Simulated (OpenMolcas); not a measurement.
# Tl²⁺: CASSCF terms and fine-structure levels

Which level of Tl²⁺ lies lowest, and where do the others fall? The reference wave functions come first, then spin-orbit coupling.

Method: state-averaged CASSCF, spin-orbit coupling by RASSI with atomic mean-field integrals. Code: OpenMolcas 26.06.

### 1 Starting point

```
Species                           : Tl²⁺ (thallium, Z = 81, 79 electrons)
Basis                             : ANO-RCC-MB [6s5p3d1f], 43 functions
Scalar Hamiltonian                : DKH4, point nucleus
Inactive shells                   : 1s 2s 2p 3s 3p 3d 4s 4p 4d 4f 5s 5p 5d
Active space                      : 1 electron in 4 orbitals (6s 6p)
Some configurations of this space : 6p, 6s
Orbitals                          : optimised for each spin and parity, averaged over the low roots
```

Outer shells as boxes (Hund's rule):

6p
```
6p [↑ ][  ][  ]
```

6s
```
6s [↑ ]
```

The work runs as a chain of OpenMolcas steps in one folder; each step below is one input file. The outputs are cut to the sections that carry results. Labels, J, g values, rates, χT and fits are worked out afterwards by a script from the matrices that RASSI stores.

### 2 GATEWAY and SEWARD: basis and integrals

a.inp reads:

```
&GATEWAY
Coord
1

Tl 0.0 0.0 0.0
Basis=ANO-RCC-MB
Group=XYZ
NoMove
AngMom=0.0 0.0 0.0
AMFI
&SEWARD
Relativistic=R04O02
```

Run with:

```sh
> OMP_NUM_THREADS=1 MOLCAS_MEM=2252 MOLCAS_PROJECT=a pymolcas a.inp > a.log
```

What it wrote:

```text
Basis set label: TL.ANO-RCC...6S5P3D1F.

      Electronic valence basis set:
      ------------------
      Associated Effective Charge  81.000000 au
      Associated Actual Charge     81.000000 au
      Nuclear Model: Point charge

      Shell  nPrim  nBasis  Cartesian Spherical Contaminant
         s      25       6        X
         p      22       5        X
         d      16       3                 X
         f      12       1                 X
Relativistic=R04O02
                  Relativistic Douglas-Kroll-Hess integrals:
                    - DKH order of Hamiltonian: 4
                    - DKH order of Properties : 2
```

### 3 CASSCF: doublets of even parity, 1 root

a.inp reads:

```
&RASSCF
FileOrb=start.orb
Symmetry=1
Spin=2
nActEl=1 0 0
Inactive=20 19
Ras2=1 3
CIRoot=1 1 1
SDav=1
CIMx=300
Iter=120 100
PrWF=0.3
OrbListing=Nothing
MaxOrb=0
Atom
>>> COPY $Project.JobIph JOB001
```

start.orb holds the contracted functions of the basis, ordered by shell, or the orbitals of the step before.

What it wrote, cut to the lines that bear on the results:

```text
[...]
      Number of active orbitals                  4
[...]
      Spin quantum number                      0.5
[...]
      Active orbitals                            1   3
[...]
      Number of CSFs                             1
      Number of root(s) required                 1
[...]
 ###    WARNING: Problems in orbital optimization.                           ###
 ###                                                                         ###
 ###                                                                         ###
[...]
      Convergence after  4 iterations
[...]
      Natural orbitals and occupation numbers for root  1
      sym 1:   1.000000
      sym 2:   0.000000   0.000000   0.000000
::    RASSCF root number  1 Total energy: -20245.65076165
```

The warning on the orbital optimisation comes with active orbitals that are nearly full or empty in all roots, whose rotations are then almost redundant.

### 4 Reference wave functions, doublets of odd parity, 3 roots

a.inp reads:

```
&RASSCF
FileOrb=start.orb
Symmetry=2
Spin=2
nActEl=1 0 0
Inactive=20 19
Ras2=1 3
CIRoot=3 3 1
SDav=3
CIMx=300
Iter=120 100
PrWF=0.3
OrbListing=Nothing
MaxOrb=0
Atom
>>> COPY $Project.JobIph JOB002
```

What it wrote, cut to the lines that bear on the results:

```text
[...]
      Number of active orbitals                  4
[...]
      Spin quantum number                      0.5
[...]
      Active orbitals                            1   3
[...]
      Number of CSFs                             3
      Number of root(s) required                 3
[...]
 ###    WARNING: Problems in orbital optimization.                           ###
 ###                                                                         ###
 ###                                                                         ###
[...]
      Convergence after  4 iterations
[...]
      Natural orbitals and occupation numbers for root  1
      sym 1:   0.000000
      sym 2:  -0.000000   1.000000   0.000000
      Natural orbitals and occupation numbers for root  2
      sym 1:   0.000000
      sym 2:   0.000000   0.000000   1.000000
      Natural orbitals and occupation numbers for root  3
      sym 1:   0.000000
      sym 2:   1.000000   0.000000   0.000000
::    RASSCF root number  1 Total energy: -20245.30428235
::    RASSCF root number  2 Total energy: -20245.30428234
::    RASSCF root number  3 Total energy: -20245.30428234
```

The warning on the orbital optimisation comes with active orbitals that are nearly full or empty in all roots, whose rotations are then almost redundant.

### 5 RASSI: spin-orbit coupling between the states

a.inp reads:

```
&RASSI
NrOfJobIphs=2 1 3
1
1 2 3
IphNames
JOB001
JOB002
EJob
SpinOrbit
DIPRint=1.0
SOCoupling=1000.0
Subsets=2
MEES
Property=10
'ANGMOM' 1 'ANGMOM' 2 'ANGMOM' 3 'MLTPL  1' 1 'MLTPL  1' 2 'MLTPL  1' 3
'AMFI' 1 'AMFI' 2 'AMFI' 3 'MLTPL  2' 6
SOProperty=3
'ANGMOM' 1 'ANGMOM' 2 'ANGMOM' 3
```

Run with:

```sh
> OMP_NUM_THREADS=1 MOLCAS_MEM=2252 MOLCAS_PROJECT=a pymolcas a.inp > a.log
```

What it wrote:

```text
SPIN-FREE ENERGIES:
  (Shifted by EMIN (a.u.) =     -20245.6507616485)

 SF State       Relative EMIN(au)   Rel lowest level(eV)    D:o, cm**(-1)      L_eff

     1             0.0000000000        0.0000000000              0.0000         0.0
     2             0.3464793015        9.4281820983          76043.4170         1.0
     3             0.3464793119        9.4281823832          76043.4193         1.0
     4             0.3464793119        9.4281823832          76043.4193         1.0
     Dipole printing threshold changed to   1.00000000E+00

++ Dipole transition strengths (spin-free states):
   -----------------------------------------------
     for osc. strength at least  1.00000000E+00

  ( Max oscillator strength is only   0.54283246279775532      )
--
Eigenvalues of complex Hamiltonian:
   -----------------------------------
  (Shifted by EMIN (a.u.) =     -20245.6507616485)

 SO State       Relative EMIN(au)   Rel lowest level(eV)    D:o, cm**(-1)     J-value

     1             0.0000000000        0.0000000000              0.0000         0.4
     2             0.0000000000        0.0000000000              0.0000         0.4
     3             0.3232561381        8.7962476299          70946.5217         0.4
     4             0.3232561381        8.7962476299          70946.5217         0.4
     5             0.3580908901        9.7441495223          78591.8661         1.0
     6             0.3580908901        9.7441495223          78591.8661         1.0
     7             0.3580908971        9.7441497125          78591.8676         1.3
     8             0.3580908971        9.7441497125          78591.8676         1.3
Weights of the five most important spin-orbit-free states for each spin-orbit state.

 SO State  Total energy (au)           Spin-free states, spin, and weights
 -------------------------------------------------------------------------------------------------------
    1         0.000000       1 0.5  1.0000    4 0.5  0.0000    3 0.5  0.0000    2 0.5  0.0000
    2         0.000000       1 0.5  1.0000    4 0.5  0.0000    3 0.5  0.0000    2 0.5  0.0000
    3         0.323256       2 0.5  0.3333    3 0.5  0.3333    4 0.5  0.3333    1 0.5  0.0000
    4         0.323256       2 0.5  0.3333    3 0.5  0.3333    4 0.5  0.3333    1 0.5  0.0000
    5         0.358091       2 0.5  0.6667    4 0.5  0.1667    3 0.5  0.1667    1 0.5  0.0000
    6         0.358091       2 0.5  0.6667    4 0.5  0.1667    3 0.5  0.1667    1 0.5  0.0000
    7         0.358091       3 0.5  0.5000    4 0.5  0.5000    2 0.5  0.0000    1 0.5  0.0000
    8         0.358091       3 0.5  0.5000    4 0.5  0.5000    2 0.5  0.0000    1 0.5  0.0000
 -------------------------------------------------------------------------------------------------------
```

These steps took 5.6 s in all on 1 thread of Intel Xeon Platinum 8488C (Sapphire Rapids), shared host.

Spin-free terms, from the roots grouped by L:

| configuration | term | E (eV) |
| --- | --- | --- |
| 6s | 2S | 0.0000 |
| 6p | 2P* | 9.4282 |

Fine-structure levels, from the RASSI matrices grouped by J:

```
Configuration  Term    J  E (eV)      g  Leading %
           6s    2S  1/2  0.0000  2.002        100
           6p   2P*  1/2  8.7962  0.666        100
           6p   2P*  3/2  9.7441  1.334        100
```

Orbitals of the lowest block:

| shell | space | energy (hartree) | mean occupation | ⟨r²⟩ (bohr²) |
| --- | --- | --- | --- | --- |
| 1s | inactive | -3162.3866 | 2.000 | 0.000356 |
| 2s | inactive | -569.3996 | 2.000 | 0.00553 |
| 2p | inactive | -491.9131 | 6.000 | 0.00468 |
| 3s | inactive | -139.1159 | 2.000 | 0.0359 |
| 3p | inactive | -116.3727 | 6.000 | 0.0369 |
| 3d | inactive | -91.6820 | 10.000 | 0.0309 |
| 4s | inactive | -33.0519 | 2.000 | 0.173 |
| 4p | inactive | -25.4403 | 6.000 | 0.196 |
| 4d | inactive | -16.1266 | 10.000 | 0.222 |
| 4f | inactive | -5.8569 | 14.000 | 0.260 |
| 5s | inactive | -6.3480 | 2.000 | 0.889 |
| 5p | inactive | -4.1712 | 6.000 | 1.16 |
| 5d | inactive | -1.5455 | 10.000 | 2.19 |
| 6s | RAS2 |  | 1.000 | 7.40 |
| 6p | RAS2 |  | 0.000 | 15.2 |

The strongest lines between these levels (CASSCF energies, vacuum wavelengths; moments from the reference wave functions; branching within the model space):

| upper | lower | type | λ (nm) | A (s-1) | branching % |
| --- | --- | --- | --- | --- | --- |
| 6p 2P* 3/2 | 6s 2S 1/2 | E1 | 127.2 | 2.31e+09 | 100.0 |
| 6p 2P* 1/2 | 6s 2S 1/2 | E1 | 141 | 1.70e+09 | 100.0 |
| 6p 2P* 3/2 | 6p 2P* 1/2 | M1 | 1308 | 4.04e+00 | 0.0 |
| 6p 2P* 3/2 | 6p 2P* 1/2 | E2 | 1308 | 1.35e-01 | 0.0 |

### 6 Comparison with measured levels

A. CASSCF

Energies in eV above each method's lowest level; measured values from Moore, Atomic Energy Levels, vol. III, NSRDS-NBS 35 (1971 reprint of NBS Circular 467, 1958).

| level | A | measured |
| --- | --- | --- |
| 6s 2S 1/2 | 0.0000 | 0.0000 |
| 6p 2P* 1/2 | 8.7962 |  |
| 6p 2P* 3/2 | 9.7441 | 9.7910 |

### 7 Results

| quantity | value |
| --- | --- |
| method | CASSCF |
| lowest level | 6s 2S 1/2, 100 % of that term, g = 2.002 |
| ground level listed by NIST | 2S1/2 |
| first excited level | 6p 2P* 1/2 at 8.7962 eV |
| strongest of the lines computed, by gA, at CASSCF energies | 6p 2P* 3/2 → 6s 2S 1/2, 127.2 nm, A = 2.31e+09 s⁻¹ |

Only the configurations of the active space and the roots asked for are present. Spin-orbit splittings of 6p shells come out too small at this level. Only valence configurations of the active space appear, up to the ionisation limit; * or ° marks odd parity.
